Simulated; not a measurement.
# The first electron to leave No

No stands in [Rn] 5f14 7s2. From which sub-shell is an electron easiest to take? Each removal is a run of its own. The parent's configuration is the lowest that an earlier search found at this level.

The numbers are computed with a radial shooting solver on a logarithmic mesh, Libxc functionals (scalar-relativistic Kohn-Sham, r2SCAN, spin-polarised, spherical densities, finite nucleus; open shells are filled with parallel spins first), except any that are marked as measured or tabulated.

4 further runs of the same task are left out: 4 set aside as unsound or not needed.

**The experiment to reproduce.**

From NIST: ionisation energy of No 6.62621 eV.

How close the calculation comes is told below.

### 1 Starting point

| Quantity | Value |
| --- | --- |
| element | nobelium (Z = 102) |
| charge | 0 |
| electrons | 102 |
| configuration | [Rn] 5f14 7s2 |
| nuclear rms radius | 5.8989 fm |

The outer shells:

No
```
[Rn] core
5f [↑↓][↑↓][↑↓][↑↓][↑↓][↑↓][↑↓]
7s [↑↓]
```

In the logs a row gives level, spin channel, occupation and eigenvalue; Etot, Ekin, Encl (electron-nucleus), Eh (Hartree) and Exc are energies, all in hartree; err is the last residual, it the number of iterations.

### 2 The parent, No

Input:

```text
Z 102
configuration [Rn] 5f14 7s2
relativity scalar-relativistic
functional r2scan,r2scan
spin polarised
nucleus finite rms 5.8989 fm
c 137.035999084
```

What it wrote:

```text
1s      1   1.0000       -5515.90147952
2s      1   1.0000       -1076.12877375
2p      1   3.0000        -856.50999826
3s      1   1.0000        -280.86032040
3p      1   3.0000        -221.12771070
3d      1   5.0000        -177.29364085
4s      1   1.0000         -75.88475571
4p      1   3.0000         -56.41558515
4d      1   5.0000         -39.62396929
4f      1   7.0000         -22.88893851
5s      1   1.0000         -17.54494918
5p      1   3.0000         -11.30894364
5d      1   5.0000          -5.49710335
5f      1   7.0000          -0.22217006
6s      1   1.0000          -2.39452310
6p      1   3.0000          -0.97685098
7s      1   1.0000          -0.15480553
1s      2   1.0000       -5515.90147952
2s      2   1.0000       -1076.12877375
2p      2   3.0000        -856.50999826
3s      2   1.0000        -280.86032040
3p      2   3.0000        -221.12771070
3d      2   5.0000        -177.29364085
4s      2   1.0000         -75.88475571
4p      2   3.0000         -56.41558515
4d      2   5.0000         -39.62396929
4f      2   7.0000         -22.88893851
5s      2   1.0000         -17.54494918
5p      2   3.0000         -11.30894364
5d      2   5.0000          -5.49710335
5f      2   7.0000          -0.22217006
6s      2   1.0000          -2.39452310
6p      2   3.0000          -0.97685098
7s      2   1.0000          -0.15480553
Etot -36546.09502718863
Ekin 45166.66189696932
Encl -94553.14181450784
Eh 13412.034346937517
Exc -571.6494565876334
err 3.6291914241397103e-07
it 13
```

7s is the highest filled level (-4.212 eV).

Sizes of the orbitals, from the radial functions (bohr):

| level | occupation | energy (eV) | <r> | outermost maximum (interpolated) | 90 % within | nodes |
| --- | --- | --- | --- | --- | --- | --- |
| 4f | 14 | -622.84 | 0.2946 | 0.242 | 0.451 | 0 |
| 5s | 2 | -477.42 | 0.5476 | 0.525 | 0.771 | 4 |
| 5p | 6 | -307.73 | 0.6223 | 0.589 | 0.883 | 3 |
| 5d | 10 | -149.58 | 0.7167 | 0.654 | 1.04 | 2 |
| 6s | 2 | -65.158 | 1.211 | 1.10 | 1.73 | 5 |
| 6p | 6 | -26.581 | 1.561 | 1.35 | 2.28 | 4 |
| 5f | 14 | -6.046 | 1.054 | 0.783 | 1.70 | 1 |
| 7s | 2 | -4.212 | 3.817 | 3.19 | 5.68 | 6 |

Radial density 4πr²ρ:

| r (bohr) | 4πr²ρ (e/bohr) |
| --- | --- |
| 0.000492 | 16.45 |
| 0.000796 | 29.74 |
| 0.00130 | 51.81 |
| 0.00209 | 83.50 |
| 0.00341 | 121.7 |
| 0.00552 | 149.8 |
| 0.00891 | 148.2 |
| 0.0145 | 132.0 |
| 0.0235 | 166.6 |
| 0.0379 | 206.6 |
| 0.0618 | 164.3 |
| 0.0998 | 202.9 |
| 0.163 | 136.6 |
| 0.263 | 151.4 |
| 0.425 | 61.29 |
| 0.692 | 50.33 |
| 1.12 | 21.77 |
| 1.81 | 6.504 |
| 2.94 | 1.165 |
| 4.76 | 0.3702 |
| 7.75 | 0.02743 |

### 3 Remove 7s: [Rn] 5f14 7s1

Input: that of step 2 with these lines changed.

```diff
@@ -1,3 +1,3 @@
 Z 102
-configuration [Rn] 5f14 7s2
+configuration [Rn] 5f14 7s1
 relativity scalar-relativistic
```

What it wrote:

```text
1s      1   1.0000       -5516.15479705
2s      1   1.0000       -1076.38118189
2p      1   3.0000        -856.76239298
3s      1   1.0000        -281.11194157
3p      1   3.0000        -221.37931585
3d      1   5.0000        -177.54527953
4s      1   1.0000         -76.13660733
4p      1   3.0000         -56.66748628
4d      1   5.0000         -39.87587534
4f      1   7.0000         -23.14071968
5s      1   1.0000         -17.79681977
5p      1   3.0000         -11.56098666
5d      1   5.0000          -5.74961929
5f      1   7.0000          -0.47594916
6s      1   1.0000          -2.64906067
6p      1   3.0000          -1.23222754
7s      1   1.0000          -0.37578786
1s      2   1.0000       -5516.15452772
2s      2   1.0000       -1076.38101975
2p      2   3.0000        -856.76226476
3s      2   1.0000        -281.11198484
3p      2   3.0000        -221.37938066
3d      2   5.0000        -177.54527685
4s      2   1.0000         -76.13628982
4p      2   3.0000         -56.66709133
4d      2   5.0000         -39.87545616
4f      2   7.0000         -23.14044783
5s      2   1.0000         -17.79679830
5p      2   3.0000         -11.56110123
5d      2   5.0000          -5.74940508
5f      2   7.0000          -0.47402297
6s      2   1.0000          -2.64921008
6p      2   3.0000          -1.22941173
7s      2   0.0000          -0.31577358
Etot -36545.85850722823
Ekin 45166.36089758764
Encl -94527.16996419922
Eh 13386.463136894457
Exc -571.5125775111106
err 1.2269441576449182e-06
it 13
```

E − E(parent) = 6.436 eV.

### 4 Remove 5f: [Rn] 5f13 7s2

Input: that of step 3 with these lines changed.

```diff
@@ -1,3 +1,3 @@
 Z 102
-configuration [Rn] 5f14 7s1
+configuration [Rn] 5f13 7s2
 relativity scalar-relativistic
```

What it wrote:

```text
1s      1   1.0000       -5516.42482181
2s      1   1.0000       -1076.66224998
2p      1   3.0000        -857.04333472
3s      1   1.0000        -281.40801667
3p      1   3.0000        -221.67584197
3d      1   5.0000        -177.84067243
4s      1   1.0000         -76.42960534
4p      1   3.0000         -56.95931149
4d      1   5.0000         -40.16815168
4f      1   7.0000         -23.43597768
5s      1   1.0000         -18.09648421
5p      1   3.0000         -11.85966355
5d      1   5.0000          -6.04217061
5f      1   7.0000          -0.73042849
6s      1   1.0000          -2.87893037
6p      1   3.0000          -1.41226585
7s      1   1.0000          -0.41952896
1s      2   1.0000       -5516.42483579
2s      2   1.0000       -1076.66221184
2p      2   3.0000        -857.04320395
3s      2   1.0000        -281.39945452
3p      2   3.0000        -221.66657069
3d      2   5.0000        -177.83352511
4s      2   1.0000         -76.42576767
4p      2   3.0000         -56.95715273
4d      2   5.0000         -40.16521779
4f      2   7.0000         -23.42907425
5s      2   1.0000         -18.07476986
5p      2   3.0000         -11.83005678
5d      2   5.0000          -6.00812074
5f      2   6.0000          -0.69969898
6s      2   1.0000          -2.85483514
6p      2   3.0000          -1.39775373
7s      2   1.0000          -0.41747943
Etot -36545.63945013338
Ekin 45166.66887572725
Encl -94500.3238625759
Eh 13359.049089375632
Exc -571.0335526603632
err 6.2387088080548385e-06
it 13
```

E − E(parent) = 12.397 eV.

### 5 Remove 6p: [Hg] 5f14 6p5 7s2

Input: that of step 4 with these lines changed.

```diff
@@ -1,3 +1,3 @@
 Z 102
-configuration [Rn] 5f13 7s2
+configuration [Hg] 5f14 6p5 7s2
 relativity scalar-relativistic
```

What it wrote:

```text
1s      1   1.0000       -5516.34079663
2s      1   1.0000       -1076.55823603
2p      1   3.0000        -856.94012579
3s      1   1.0000        -281.28148979
3p      1   3.0000        -221.54889730
3d      1   5.0000        -177.71489956
4s      1   1.0000         -76.30701539
4p      1   3.0000         -56.83806284
4d      1   5.0000         -40.04650497
4f      1   7.0000         -23.31067508
5s      1   1.0000         -17.96977704
5p      1   3.0000         -11.73541010
5d      1   5.0000          -5.92707645
5f      1   7.0000          -0.65223823
6s      1   1.0000          -2.83491163
6p      1   3.0000          -1.39532397
7s      1   1.0000          -0.41861647
1s      2   1.0000       -5516.33784573
2s      2   1.0000       -1076.55754408
2p      2   3.0000        -856.93847529
3s      2   1.0000        -281.28099433
3p      2   3.0000        -221.54827935
3d      2   5.0000        -177.71401888
4s      2   1.0000         -76.30493216
4p      2   3.0000         -56.83603007
4d      2   5.0000         -40.04422071
4f      2   7.0000         -23.30855723
5s      2   1.0000         -17.96383302
5p      2   3.0000         -11.73166538
5d      2   5.0000          -5.92270118
5f      2   7.0000          -0.63695184
6s      2   1.0000          -2.79577152
6p      2   2.0000          -1.35006845
7s      2   1.0000          -0.41621863
Etot -36544.93784979179
Ekin 45165.42654762023
Encl -94508.5291693721
Eh 13369.38080631922
Exc -571.2160343591479
err 5.122366412060355e-06
it 13
```

E − E(parent) = 31.488 eV.

### 6 Remove 6s: [Xe] 4f14 5d10 5f14 6s1 6p6 7s2

Input:

```text
Z 102
configuration [Xe] 4f14 5d10 5f14 6s1 6p6 7s2
relativity scalar-relativistic
functional r2scan,r2scan
spin polarised
nucleus finite rms 5.8989 fm
c 137.035999084
```

What it wrote:

```text
1s      1   1.0000       -5516.40846657
2s      1   1.0000       -1076.61858148
2p      1   3.0000        -856.99986273
3s      1   1.0000        -281.33841091
3p      1   3.0000        -221.60574907
3d      1   5.0000        -177.77167165
4s      1   1.0000         -76.36565893
4p      1   3.0000         -56.89686612
4d      1   5.0000         -40.10539931
4f      1   7.0000         -23.36920983
5s      1   1.0000         -18.02980026
5p      1   3.0000         -11.79663980
5d      1   5.0000          -5.98891277
5f      1   7.0000          -0.70329646
6s      1   1.0000          -2.87948922
6p      1   3.0000          -1.41988678
7s      1   1.0000          -0.41973903
1s      2   1.0000       -5516.40436462
2s      2   1.0000       -1076.61659138
2p      2   3.0000        -856.99783440
3s      2   1.0000        -281.33632550
3p      2   3.0000        -221.60366118
3d      2   5.0000        -177.76935464
4s      2   1.0000         -76.36041517
4p      2   3.0000         -56.89125067
4d      2   5.0000         -40.09916224
4f      2   7.0000         -23.36351680
5s      2   1.0000         -18.02049175
5p      2   3.0000         -11.78803797
5d      2   5.0000          -5.97429416
5f      2   7.0000          -0.67777516
6s      2   0.0000          -2.82188905
6p      2   3.0000          -1.37968678
7s      2   1.0000          -0.41973859
Etot -36543.49582119932
Ekin 45162.548463533036
Encl -94498.93239458224
Eh 13363.983876571838
Exc -571.0957667219525
err 3.3718539364009126e-06
it 13
```

E − E(parent) = 70.728 eV.

### 7 Ion rearranged (move 7s to 7p after a removal): [Rn] 5f14 7p1

Input:

```text
Z 102
configuration [Rn] 5f14 7p1
relativity scalar-relativistic
functional r2scan,r2scan
spin polarised
nucleus finite rms 5.8989 fm
c 137.035999084
```

What it wrote:

```text
1s      1   1.0000       -5516.22491346
2s      1   1.0000       -1076.45057024
2p      1   3.0000        -856.83181920
3s      1   1.0000        -281.18096593
3p      1   3.0000        -221.44834914
3d      1   5.0000        -177.61429694
4s      1   1.0000         -76.20560087
4p      1   3.0000         -56.73644534
4d      1   5.0000         -39.94482299
4f      1   7.0000         -23.20969653
5s      1   1.0000         -17.86625605
5p      1   3.0000         -11.63054397
5d      1   5.0000          -5.81918954
5f      1   7.0000          -0.54539851
6s      1   1.0000          -2.72143741
6p      1   3.0000          -1.30109645
7p      1   1.0000          -0.23359287
1s      2   1.0000       -5516.22471194
2s      2   1.0000       -1076.45052223
2p      2   3.0000        -856.83170758
3s      2   1.0000        -281.18098935
3p      2   3.0000        -221.44836905
3d      2   5.0000        -177.61428453
4s      2   1.0000         -76.20548128
4p      2   3.0000         -56.73631597
4d      2   5.0000         -39.94468139
4f      2   7.0000         -23.20959477
5s      2   1.0000         -17.86601111
5p      2   3.0000         -11.63048629
5d      2   5.0000          -5.81910171
5f      2   7.0000          -0.54444445
6s      2   1.0000          -2.72034569
6p      2   3.0000          -1.30051714
7p      2   0.0000          -0.18371879
Etot -36545.687387979895
Ekin 45166.06208783302
Encl -94519.75723108664
Eh 13379.465757562479
Exc -571.4580022887592
err 4.833814213539286e-06
it 13
```

E − E(parent) = 11.092 eV.

### 8 Ion rearranged (move 7s to 6d after a removal): [Rn] 5f14 6d1

Input: that of step 7 with these lines changed.

```diff
@@ -1,3 +1,3 @@
 Z 102
-configuration [Rn] 5f14 7p1
+configuration [Rn] 5f14 6d1
 relativity scalar-relativistic
```

What it wrote:

```text
1s      1   1.0000       -5516.12922294
2s      1   1.0000       -1076.35440195
2p      1   3.0000        -856.73552283
3s      1   1.0000        -281.08517570
3p      1   3.0000        -221.35257159
3d      1   5.0000        -177.51854278
4s      1   1.0000         -76.10981302
4p      1   3.0000         -56.64057129
4d      1   5.0000         -39.84892710
4f      1   7.0000         -23.11387456
5s      1   1.0000         -17.76967879
5p      1   3.0000         -11.53333562
5d      1   5.0000          -5.72071830
5f      1   7.0000          -0.44716112
6s      1   1.0000          -2.61927231
6p      1   3.0000          -1.20897862
6d      1   1.0000          -0.20652704
1s      2   1.0000       -5516.12935629
2s      2   1.0000       -1076.35391244
2p      2   3.0000        -856.73513965
3s      2   1.0000        -281.08555901
3p      2   3.0000        -221.35296768
3d      2   5.0000        -177.51863536
4s      2   1.0000         -76.10977123
4p      2   3.0000         -56.64054125
4d      2   5.0000         -39.84885200
4f      2   7.0000         -23.11395263
5s      2   1.0000         -17.76975333
5p      2   3.0000         -11.53388584
5d      2   5.0000          -5.72165104
5f      2   7.0000          -0.44424808
6s      2   1.0000          -2.61629755
6p      2   3.0000          -1.19681343
6d      2   0.0000          -0.17069700
Etot -36545.714292425415
Ekin 45166.048903736235
Encl -94529.4535593259
Eh 13389.239951086987
Exc -571.5495879227301
err 6.39397740655709e-08
it 14
```

E − E(parent) = 10.360 eV.

### 9 Results

| case | final configuration | Δ-SCF (eV) | −ε of the level emptied (eV) |
| --- | --- | --- | --- |
| remove 7s | [Rn] 5f14 7s1 | 6.436 | 4.212 |
| ion rearranged (move 7s to 6d after a removal) | [Rn] 5f14 6d1 | 10.360 | - |
| ion rearranged (move 7s to 7p after a removal) | [Rn] 5f14 7p1 | 11.092 | - |
| remove 5f | [Rn] 5f13 7s2 | 12.397 | 6.046 |
| remove 6p | [Hg] 5f14 6p5 7s2 | 31.488 | 26.581 |
| remove 6s | [Xe] 4f14 5d10 5f14 6s1 6p6 7s2 | 70.728 | 65.158 |

**Reading.** Removal from 7s costs least (6.436 eV), ahead of 5f (12.397 eV). 7s is also the highest occupied level of the parent. NIST lists 6.626 eV (measured), between the same two configurations. 

Timing: 7 timed runs behind this needed 0.33 to 4 s of wall time each (median 0.34 s), on one thread (processor not recorded).
